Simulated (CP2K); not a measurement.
# SeO2 (selenium dioxide) at PBE0/TZV2P-MOLOPT-PBE0-GTH (core potential)

Aim: the vertical singlet–triplet gap of SeO2 (selenium dioxide) at PBE0/TZV2P-MOLOPT-PBE0-GTH (core potential), from 2 runs. 

Program for the calculation: CP2K 2026.2.

1 further run of the same task is left out (it didn't finish).

**The experiment to reproduce.**

From NIST CCCBDB, for the gas: dipole moment 2.62 D.

How close the calculation comes is told below.

**1. The structure to begin with**

SeO2 has 3 atoms, charge 0, and is taken as a singlet. SMILES: `O=[Se]=O`. The coordinates come from a PBE0-D4/def2-TZVP relaxation.

Bond lengths: O1–Se2 1.599 Å, Se2–O3 1.599 Å. Angles: O1–Se2–O3 113.8°.

**2. A single-point energy at PBE0/TZV2P-MOLOPT-PBE0-GTH (core potential)**

qs.inp

```
&global
 project_name qs
 run_type ENERGY
 print_level MEDIUM
&end global

&force_eval
 method QUICKSTEP
 &dft
  basis_set_file_name BASIS_MOLOPT_UZH
  basis_set_file_name BASIS_ADMM_UZH
  potential_file_name POTENTIAL_UZH
  &qs
   method GPW
   eps_default 1.0E-10
  &end qs
  &mgrid
   cutoff 400
   rel_cutoff 50
   ngrids 4
  &end mgrid
  &poisson
   periodic NONE
   poisson_solver MULTIPOLE
  &end poisson
  &scf
   scf_guess ATOMIC
   eps_scf 1.0E-06
   max_scf 40
   &ot
    minimizer DIIS
    preconditioner FULL_SINGLE_INVERSE
   &end ot
   &outer_scf
    eps_scf 1.0E-06
    max_scf 8
   &end outer_scf
  &end scf
  &xc
   &xc_functional
    &pbe
     scale_x 0.75
     scale_c 1.0
    &end pbe
   &end xc_functional
   &hf
    fraction 0.25
    &screening
     eps_schwarz 1.0E-09
    &end screening
    &memory
     max_memory 1050
    &end memory
   &end hf
  &end xc
  &auxiliary_density_matrix_method
   admm_type ADMMS
   exch_correction_func PBEX
  &end auxiliary_density_matrix_method
  &print
   &moments
    periodic F
    reference COM
    max_moment 1
   &end moments
   &mo_cubes
    nlumo 5
    nhomo -1
    write_cube F
   &end mo_cubes
   &hirshfeld OFF
   &end hirshfeld
  &end print
 &end dft
 &subsys
  &cell
   abc 8 9.7 7.4
   periodic NONE
  &end cell
  &coord
   SCALED T
   O    0.56036750   0.36337990   0.51922365
   Se   0.43963250   0.48953041   0.47110068
   O    0.51235250   0.63662010   0.52889932
  &end coord
  &kind O
   basis_set ORB TZV2P-MOLOPT-PBE0-GTH-q6
   basis_set AUX_FIT admm-tzp-q6
   potential GTH-PBE0-q6
  &end kind
  &kind Se
   basis_set ORB TZV2P-MOLOPT-PBE0-GTH-q6
   basis_set AUX_FIT admm-tzp-q6
   potential GTH-PBE0-q6
  &end kind
 &end subsys
&end force_eval
```

The run is started by

```sh
$ OMP_NUM_THREADS=1 cp2k.psmp -i qs.inp -o qs.out
```

The program printed:

```text
CP2K| version string:                                       CP2K version 2026.2
[...]
 GLOBAL| Method name                                                        CP2K
[...]
 GLOBAL| Run type                                                         ENERGY
[...]
 DFT| Spin restricted Kohn-Sham (RKS) calculation                            RKS
 DFT| Multiplicity                                                             1
[...]
 DFT| Charge                                                                   0
[...]
 FUNCTIONAL| PBE:
 QS| Method:                                                                 GPW
[...]
 QS| Density cutoff [a.u.]:                                                200.0
[...]
 QS| Relative density cutoff [a.u.]:                                        25.0
[...]
                             - Atoms:                                          3
[...]
                             - Spherical basis functions:                     87
[...]
 Number of electrons:                                                         18
[...]
     1 OT DIIS     0.80E-01    1.4     0.20142309       -39.6171654076 -3.96E+01
[...]
     4 OT DIIS     0.80E-01    1.0     0.00000095       -41.3686287267 -2.62E-10
  *** SCF run converged in     4 steps ***
[...]
  Overlap energy of the core charge distribution:               0.00000170015916
  Self energy of the core charge distribution:               -102.48834569800461
  Core Hamiltonian energy:                                     27.79112995209018
  Hartree energy:                                              42.23523471744090
  Exchange-correlation energy:                                 -6.88000225347627
  Hartree-Fock Exchange energy:                                -2.02664714490434
  Total energy:                                               -41.36862872669496
[...]
                     Mulliken Population Analysis
 #  Atom  Element  Kind  Atomic population                           Net charge
       1     O        1          6.301640                             -0.301640
       2     Se       2          5.396832                              0.603168
       3     O        1          6.301529                             -0.301529
 # Total charge                             18.000000                  0.000000
[...]
  Dipole moment [Debye]
    X= -0.2562092E+01 Y= -0.3394673E+00 Z= -0.1307651E+01  Total=      2.8964641
[...]
 HOMO - LUMO gap [eV] :    5.003109
 ENERGY| Total FORCE_EVAL ( QS ) energy [hartree]            -41.368628726694965
[...]
```

It took 47 s on 1 thread of Arm Neoverse V2, shared host; peak memory 0.59 GiB.

**3. The triplet**

molecule.inp

```
&GLOBAL
   PROJECT_NAME molecule
   RUN_TYPE ENERGY
   PRINT_LEVEL MEDIUM
&END
&FORCE_EVAL
   METHOD Quickstep
   &DFT
      BASIS_SET_FILE_NAME BASIS_MOLOPT_UZH
      BASIS_SET_FILE_NAME BASIS_ADMM_UZH
      POTENTIAL_FILE_NAME POTENTIAL_UZH
      MULTIPLICITY 3
      LSD T
      &QS
         METHOD GPW
         EPS_DEFAULT 1.0E-10
      &END
      &MGRID
         CUTOFF 400
         REL_CUTOFF 50
         NGRIDS 4
      &END
      &POISSON
         PERIODIC NONE
         POISSON_SOLVER MULTIPOLE
      &END
      &SCF
         SCF_GUESS ATOMIC
         EPS_SCF 1.0E-06
         MAX_SCF 40
         &OT
            MINIMIZER DIIS
            PRECONDITIONER FULL_ALL
         &END
         &OUTER_SCF
            EPS_SCF 1.0E-06
            MAX_SCF 10
         &END
      &END
      &XC
         &XC_FUNCTIONAL
            &PBE
               SCALE_X 0.75
               SCALE_C 1.0
            &END
         &END
         &HF
            FRACTION 0.25
            &SCREENING
               EPS_SCHWARZ 1.0E-09
            &END
            &MEMORY
               MAX_MEMORY 1050
            &END
         &END
      &END
      &AUXILIARY_DENSITY_MATRIX_METHOD
         ADMM_TYPE ADMMS
         EXCH_CORRECTION_FUNC PBEX
      &END
      &PRINT
         &MOMENTS
            PERIODIC F
            REFERENCE COM
            MAX_MOMENT 1
         &END
         &MO_CUBES
            NLUMO 1
            NHOMO -1
            WRITE_CUBE F
         &END
         &HIRSHFELD OFF
         &END
      &END
   &END
   &SUBSYS
      &CELL
         ABC 8 9.7 7.4
         PERIODIC NONE
      &END
      &COORD
         UNIT bohr
         O      0.8503768    -2.4403167     0.1792216
         Se    -0.9748719    -0.1279345    -0.4937287
         O      0.1244952     2.5682701     0.3145260
      &END
      &TOPOLOGY
         &CENTER_COORDINATES
         &END
      &END
      &KIND O
         BASIS_SET ORB TZV2P-MOLOPT-PBE0-GTH-q6
         BASIS_SET AUX_FIT admm-tzp-q6
         POTENTIAL GTH-PBE0-q6
      &END
      &KIND Se
         BASIS_SET ORB TZV2P-MOLOPT-PBE0-GTH-q6
         BASIS_SET AUX_FIT admm-tzp-q6
         POTENTIAL GTH-PBE0-q6
      &END
   &END
&END
```

The run is started by

```sh
$ OMP_NUM_THREADS=1 cp2k.psmp -i molecule.inp -o molecule.out
```

The program printed:

```text
CP2K| version string:                                       CP2K version 2026.2
[...]
 GLOBAL| Method name                                                        CP2K
[...]
 GLOBAL| Run type                                                         ENERGY
[...]
 DFT| Spin unrestricted (spin-polarized) Kohn-Sham calculation               UKS
 DFT| Multiplicity                                                             3
[...]
 DFT| Charge                                                                   0
[...]
 FUNCTIONAL| PBE:
 QS| Method:                                                                 GPW
[...]
 QS| Density cutoff [a.u.]:                                                200.0
[...]
 QS| Relative density cutoff [a.u.]:                                        25.0
[...]
                             - Atoms:                                          3
[...]
                             - Spherical basis functions:                     87
[...]
 Number of electrons:                                                         10
[...]
     1 OT DIIS     0.15E+00    3.1     0.08670391       -39.7661236347 -3.98E+01
[...]
    32 OT SD       0.15E+00    2.7     0.00000083       -41.2861442352 -1.61E-08
  *** SCF run converged in    32 steps ***
[...]
  Overlap energy of the core charge distribution:               0.00000170015830
  Self energy of the core charge distribution:               -102.48834569800461
  Core Hamiltonian energy:                                     27.98250318545379
  Hartree energy:                                              42.16126385401158
  Exchange-correlation energy:                                 -6.90131128026145
  Hartree-Fock Exchange energy:                                -2.04025599658844
  Total energy:                                               -41.28614423523083
[...]
                     Mulliken Population Analysis
 #  Atom  Element  Kind  Atomic population (alpha,beta) Net charge  Spin moment
       1     O        1         3.434400     2.799438    -0.233838     0.634962
       2     Se       2         3.131346     2.400628     0.468026     0.730718
       3     O        1         3.434254     2.799934    -0.234187     0.634320
 # Total charge and spin       10.000000     8.000000    -0.000000     2.000000
[...]
  Dipole moment [Debye]
    X= -0.1703628E+01 Y= -0.2294733E+00 Z= -0.8692271E+00  Total=      1.9262823
[...]
 WARNING : did not converge in ot_eigensolver
 number of iterations          299  exceeded maximum
 current gradient / target gradient   1.8723289460958041E-004  /    1.0000000000000001E-005
[...]
 HOMO - LUMO gap [eV] :    2.862209
 ENERGY| Total FORCE_EVAL ( QS ) energy [hartree]            -41.286144235230829
[...]
```

It took 5.2 min on 1 thread of Arm Neoverse V2, shared host; peak memory 0.77 GiB.

**4. Results**

At PBE0/TZV2P-MOLOPT-PBE0-GTH (core potential):

```
                                        quantity         value
                           singlet: total energy  -41.36863 Eh
                          singlet: dipole moment        2.90 D
                            singlet: HOMO energy      -9.18 eV
                            singlet: LUMO energy      -4.17 eV
                          singlet: HOMO–LUMO gap       5.00 eV
                           triplet: total energy  -41.28614 Eh
                          triplet: dipole moment        1.93 D
     triplet: HOMO energy (highest over α and β)      -6.77 eV
      triplet: LUMO energy (lowest over α and β)      -6.26 eV
                                   triplet: ⟨S²⟩         2.026
vertical energy of the triplet above the singlet      2.245 eV
```

At this shape the triplet lies 2.24 eV (217 kJ/mol) above the singlet. At PBE0/TZV2P-MOLOPT-PBE0-GTH: The measured dipole moment is 2.62 D (NIST CCCBDB); the computed value is 0.28 D (11 %) too high.
